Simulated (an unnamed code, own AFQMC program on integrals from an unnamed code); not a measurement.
# BGeH₂ (doublet): quantum Monte Carlo beside coupled cluster at distance Ge1–B2 = 1.885 Å, cc-pVDZ, part 2 of 2

unnamed code, Gaussian basis, and an in-house AFQMC program on its integrals; all values are calculated; cc-pVDZ, frozen cores. Earlier steps stand in the parts before.

## 13. CCSD(T) on ROHF

in.yaml

```yaml
crystal:
  periodic: [false, false, false]
  atoms:
    - {symbol: Ge, position_ang: [0.000000, 0.000000, -0.220401]}
    - {symbol: B, position_ang: [0.000000, 0.000000, 1.664781]}
    - {symbol: H, position_ang: [0.000000, 1.313392, -0.986177]}
    - {symbol: H, position_ang: [0.000000, -1.313392, -0.986177]}
basis:
  gaussian: {orbitals: cc-pVDZ}
magnetization: {spin_polarized: false, initial_magnetization: 1}
correlation: {method: ccsd_t, electrons: outside_noble_gas, hamiltonian_folder: ham}
```

On the command line:

```
> dft run in.yaml --threads 1 --pin off --events-out ev --progress --plain --max-ram 1382MiB
```

Standard output (excerpt; [...] marks lines left out):

```text
Functional definition: HF
  name "HF"
  cite "Fock, Z. Phys. 61, 126 (1930) doi:10.1007/BF01340294"
  parent pbe
[...]
546 factors; integrals over basis functions are off by at most 1.0e-3 eV
[...]
mean field -57171.23810823 eV, -2101.0042484204 hartree, gradient 5.0e-6 eV, S^2 0.750000; 8 other end points of the search recorded, 0 dependent functions left out
[...]
determinant -57171.23810823 eV, -2101.0042484204 hartree, with singles and doubles -57176.19648649 eV, -2101.1864654605 hartree
determinant -57171.04147513 eV, -2100.9970222874 hartree, with singles and doubles -57175.96237632 eV, -2101.1778620704 hartree
determinant -57168.64445822 eV, -2100.9089335405 hartree, with singles and doubles -57173.53492626 eV, -2101.0886549262 hartree
determinant -57168.63217914 eV, -2100.9084822927 hartree, with singles and doubles -57173.99305924 eV, -2101.1054910025 hartree
determinant -57171.23810823 eV, -2101.0042484204 hartree, with singles and doubles -57176.19802065 eV, -2101.1865218400 hartree
determinant -57171.04147513 eV, -2100.9970222874 hartree, with singles and doubles -57175.96307917 eV, -2101.1778878998 hartree
[...]
unrestricted determinant -57171.61093166 eV, -2101.0179494288 hartree, S^2 1.2276
15 core orbitals not correlated: weight in the atoms' cores, before any rotation towards them, 0.999 or more for the frozen orbitals, at most 0.000 for the correlated occupied ones
reference -57171.23810823 eV, -2101.0042484204 hartree; 5, 4 occupied and 31, 32 virtual orbitals, 546 factors
second order -3.92259160 eV of doubles, -0.03747611 eV of singles
cycle   1  -4.95991438 eV  change   -2.0e-6 eV  update   2.3e-6
perturbative correction -0.20448487 eV, -0.0075146804 hartree
Total energy: -57176.40250748 eV, -2101.1940365922 hartree
```

Run time: 10 s. Hardware: 1 thread of Arm Neoverse V2, shared host.

From the report: correlation -5.1644 eV; T1 0.033; largest double amplitude 0.16.

This run also writes the integrals to the folder ham.

## 14. CCSDT(Q) on ROHF

Edit in.yaml of step 13 so:

```diff
@@ -10,2 +10,2 @@
 magnetization: {spin_polarized: false, initial_magnetization: 1}
-correlation: {method: ccsd_t, electrons: outside_noble_gas, hamiltonian_folder: ham}
+correlation: {method: ccsdt_q, electrons: outside_noble_gas}
```

The command is unchanged.

Standard output (excerpt; [...] marks lines left out):

```text
Functional definition: HF
  name "HF"
  cite "Fock, Z. Phys. 61, 126 (1930) doi:10.1007/BF01340294"
  parent pbe
[...]
987 factors; integrals over basis functions are off by at most 2.6e-7 eV
[...]
mean field -57171.23822182 eV, -2101.0042525948 hartree, gradient 5.9e-6 eV, S^2 0.750000; 8 other end points of the search recorded, 0 dependent functions left out
[...]
determinant -57171.23822182 eV, -2101.0042525948 hartree, with singles and doubles -57176.19660407 eV, -2101.1864697815 hartree
determinant -57171.04157853 eV, -2100.9970260870 hartree, with singles and doubles -57175.96248502 eV, -2101.1778660650 hartree
determinant -57168.64456268 eV, -2100.9089373794 hartree, with singles and doubles -57173.53505230 eV, -2101.0886595580 hartree
determinant -57168.63229976 eV, -2100.9084867256 hartree, with singles and doubles -57173.99318333 eV, -2101.1054955630 hartree
determinant -57171.23822182 eV, -2101.0042525948 hartree, with singles and doubles -57176.19813868 eV, -2101.1865261775 hartree
determinant -57171.04157853 eV, -2100.9970260870 hartree, with singles and doubles -57175.96318783 eV, -2101.1778918930 hartree
unrestricted determinant -57171.61104671 eV, -2101.0179536567 hartree, S^2 1.2276
15 core orbitals not correlated: weight in the atoms' cores, before any rotation towards them, 0.999 or more for the frozen orbitals, at most 0.000 for the correlated occupied ones
reference -57171.23822182 eV, -2101.0042525948 hartree; 5, 4 occupied and 31, 32 virtual orbitals, 987 factors
second order -3.92262207 eV of doubles, -0.03747595 eV of singles
cycle   1  -4.59756228 eV  change   -6.4e-1 eV  update   9.3e-2
[...]
cycle  22  -5.20880238 eV  change   -1.7e-8 eV  update   5.8e-7
perturbative correction -0.01263805 eV, -0.0004644399 hartree
Total energy: -57176.45966226 eV, -2101.1961369916 hartree
```

Run time: 25 s. Hardware: 1 thread of Arm Neoverse V2, shared host; peak memory 0.26 GiB.

From the report: correlation -5.2214 eV; T1 0.032; largest double amplitude 0.18.

## 15. Phaseless AFQMC, single-determinant trial on ROHF

It reads the integrals that the CCSD(T) run on this determinant wrote.

On the command line:

```
> afqmc ham --method phaseless --trial hf --walkers 120 --populations 1 --least-time 40 --time-step 0.005 --steps-per-block 20 --equilibration-blocks 112 --max-blocks 600 --target-error 0.00108 --factor-cut 1e-05 --start spin_pure --seed 8062 --taylor-order 6
```

Standard output:

```text
orbitals 36  electrons 5 4  factors 288 of 546
reference energy -2101.00424842 Eh
CCSD correlation -0.18227334 Eh in 16 cycles, weight of the determinant in the CISD state 0.8508
energy of the start -2101.004248 Eh
 block  time / (1/Eh)  mean weight  energy / Eh
     1     0.100  1.0013  -2101.029717
     2     0.200  1.0004  -2101.050672
     3     0.300  1.0018  -2101.067953
     4     0.400  0.9997  -2101.089248
     5     0.500  1.0006  -2101.103666
     6     0.600  1.0015  -2101.120455
     7     0.700  1.0006  -2101.122213
     8     0.800  0.9996  -2101.131251
     9     0.900  0.9992  -2101.133810
    10     1.000  1.0013  -2101.140593
    18     1.800  0.9988  -2101.153737
    35     3.500  1.0009  -2101.210361
    52     5.200  1.0006  -2101.212065
    69     6.900  0.9979  -2101.198537
    86     8.600  0.9984  -2101.188066
   103    10.300  0.9993  -2101.192396
   120    12.000  0.9997  -2101.190277
   137    13.700  0.9983  -2101.189722
   154    15.400  0.9996  -2101.173878
   171    17.100  1.0004  -2101.177291
   188    18.800  1.0004  -2101.214050
   205    20.500  1.0005  -2101.180991
   222    22.200  1.0008  -2101.171861
   239    23.900  1.0011  -2101.201506
   256    25.600  1.0006  -2101.172692
   273    27.300  0.9999  -2101.177331
   290    29.000  1.0011  -2101.185059
   307    30.700  1.0004  -2101.201437
   324    32.400  0.9996  -2101.170570
   341    34.100  1.0009  -2101.173673
   358    35.800  1.0020  -2101.207180
   375    37.500  1.0005  -2101.176512
   392    39.200  1.0017  -2101.194275
   409    40.900  0.9997  -2101.188179
   426    42.600  0.9985  -2101.180371
   443    44.300  1.0008  -2101.175568
   460    46.000  0.9999  -2101.173624
   477    47.700  1.0008  -2101.180001
   494    49.400  0.9995  -2101.196196
   511    51.100  1.0003  -2101.176452
   528    52.800  0.9987  -2101.180494
   545    54.500  0.9994  -2101.177389
   562    56.200  1.0002  -2101.185222
   579    57.900  1.0012  -2101.193129
   596    59.600  0.9999  -2101.141172
   613    61.300  0.9993  -2101.171418
   630    63.000  1.0011  -2101.201325
   647    64.700  1.0006  -2101.196033
   664    66.400  1.0003  -2101.209569
   681    68.100  1.0004  -2101.237967
   698    69.800  0.9991  -2101.187648
blocks merged  error / Eh  count
     1  0.000537  600
     2  0.000721  300
     4  0.000948  150
     8  0.001181  75
    16  0.001239  37
    32  0.001387  18
    64  0.001181  9
energy -2101.184288 +/- 0.001387 Eh
```

Energy -57176.1372 ± 0.0378 eV. Caveats: constraint bias not in the error.

## 16. Free-projection AFQMC, CISD trial on ROHF

It reads the integrals that the CCSD(T) run on this determinant wrote.

On the command line:

```
> afqmc ham --method free --trial cisd --walkers 60 --time-step 0.03 --max-blocks 80 --target-error 0.00036 --factor-cut 1e-05 --seed 6971 --times 0,0.3,0.6,1.2,1.8,2.4,3.6,4.8,6 --taylor-order 8
```

Standard output:

```text
orbitals 36  electrons 5 4  factors 288 of 546
reference energy -2101.00424842 Eh
CCSD correlation -0.18227334 Eh in 16 cycles, weight of the determinant in the CISD state 0.8508
repeat  energy at the last time / Eh  error
    10  -2101.198182  0.002591
    20  -2101.198808  0.001659
    30  -2101.198024  0.001268
    40  -2101.197771  0.001054
    50  -2101.196954  0.001150
    60  -2101.196704  0.001002
    70  -2101.196350  0.000889
    80  -2101.196079  0.000842
time / (1/Eh)  energy / Eh  error  mean overlap
  0.00  -2101.186479  0.000125  1.1744
  0.30  -2101.190294  0.000156  1.1775
  0.60  -2101.192363  0.000167  1.1776
  1.20  -2101.194272  0.000231  1.1764
  1.80  -2101.195128  0.000303  1.1893
  2.40  -2101.195954  0.000335  1.1717
  3.60  -2101.195735  0.000411  1.2179
  4.80  -2101.195235  0.000568  1.2684
  6.00  -2101.196079  0.000842  1.2864
energy -2101.196079 +/- 0.000842 Eh
```

Hardware: 1 thread of Arm Neoverse V2, shared host.

Energy -57176.4581 ± 0.0229 eV. Caveats: remainder of the start not in the error; error above the target.

## 17. All levels side by side

On the UHF determinant, counted from CCSDT(Q) (a yardstick, not exact):

| level | energy (eV) | from CCSDT(Q) (meV) | statistical error (meV) |
| --- | --- | --- | --- |
| HF | -57171.6109 | +4849.1 |  |
| MP2 | -57175.0243 | +1435.7 |  |
| CCSD | -57176.1885 | +271.5 |  |
| CCSD(T) | -57176.3781 | +81.9 |  |
| CCSDT(Q) | -57176.4600 | 0.0 |  |
| Phaseless AFQMC, CISD trial, step 0.005, 60 walkers | -57176.4466 | +13.5 | 10.0 |
| Phaseless AFQMC, single-determinant trial, step 0.005, 120 walkers | -57176.3535 | +106.5 | 29.0 |
| Free-projection AFQMC, CISD trial, step 0.03, 60 walkers | -57176.4811 | -21.0 | 26.6 |

On the ROHF determinant, counted from CCSDT(Q) (a yardstick, not exact):

| level | energy (eV) | from CCSDT(Q) (meV) | statistical error (meV) |
| --- | --- | --- | --- |
| HF | -57171.2381 | +5221.6 |  |
| MP2 | -57175.1982 | +1261.5 |  |
| CCSD | -57176.1980 | +261.6 |  |
| CCSD(T) | -57176.4025 | +57.2 |  |
| CCSDT(Q) | -57176.4597 | 0.0 |  |
| Phaseless AFQMC, single-determinant trial, step 0.005, 120 walkers | -57176.1372 | +322.4 | 37.8 |
| Free-projection AFQMC, CISD trial, step 0.03, 60 walkers | -57176.4581 | +1.6 | 22.9 |

The functionals' totals stand on their own zeros and serve differences with other points: PBE -57211.122 eV; r2SCAN -57220.229 eV; PBE0 -57212.771 eV; B3LYP -57222.326 eV; wB97M-V -57217.139 eV; B2PLYP -57208.553 eV.

## 18. Outcome

What follows sums up all 2 parts.

```
                                                       quantity              value
                                   CCSD(T) on UHF from CCSDT(Q)          +81.9 meV
               Phaseless AFQMC, CISD trial on UHF from CCSDT(Q)   +13.5 ± 10.0 meV
 Phaseless AFQMC, single-determinant trial on UHF from CCSDT(Q)  +106.5 ± 29.0 meV
         Free-projection AFQMC, CISD trial on UHF from CCSDT(Q)   -21.0 ± 26.6 meV
                                  CCSD(T) on ROHF from CCSDT(Q)          +57.2 meV
Phaseless AFQMC, single-determinant trial on ROHF from CCSDT(Q)  +322.4 ± 37.8 meV
        Free-projection AFQMC, CISD trial on ROHF from CCSDT(Q)    +1.6 ± 22.9 meV
```

What this shows: On UHF the phaseless walk with the CISD trial lies +13.5 meV from CCSDT(Q), within three error bars. Free projection has no constraint; at the last time it gives -21.0 ± 26.6 meV, and from a start that isn't spin pure other spins can mix in. Error bars are statistical and leave out the constraint, the time step and what remains of the start.
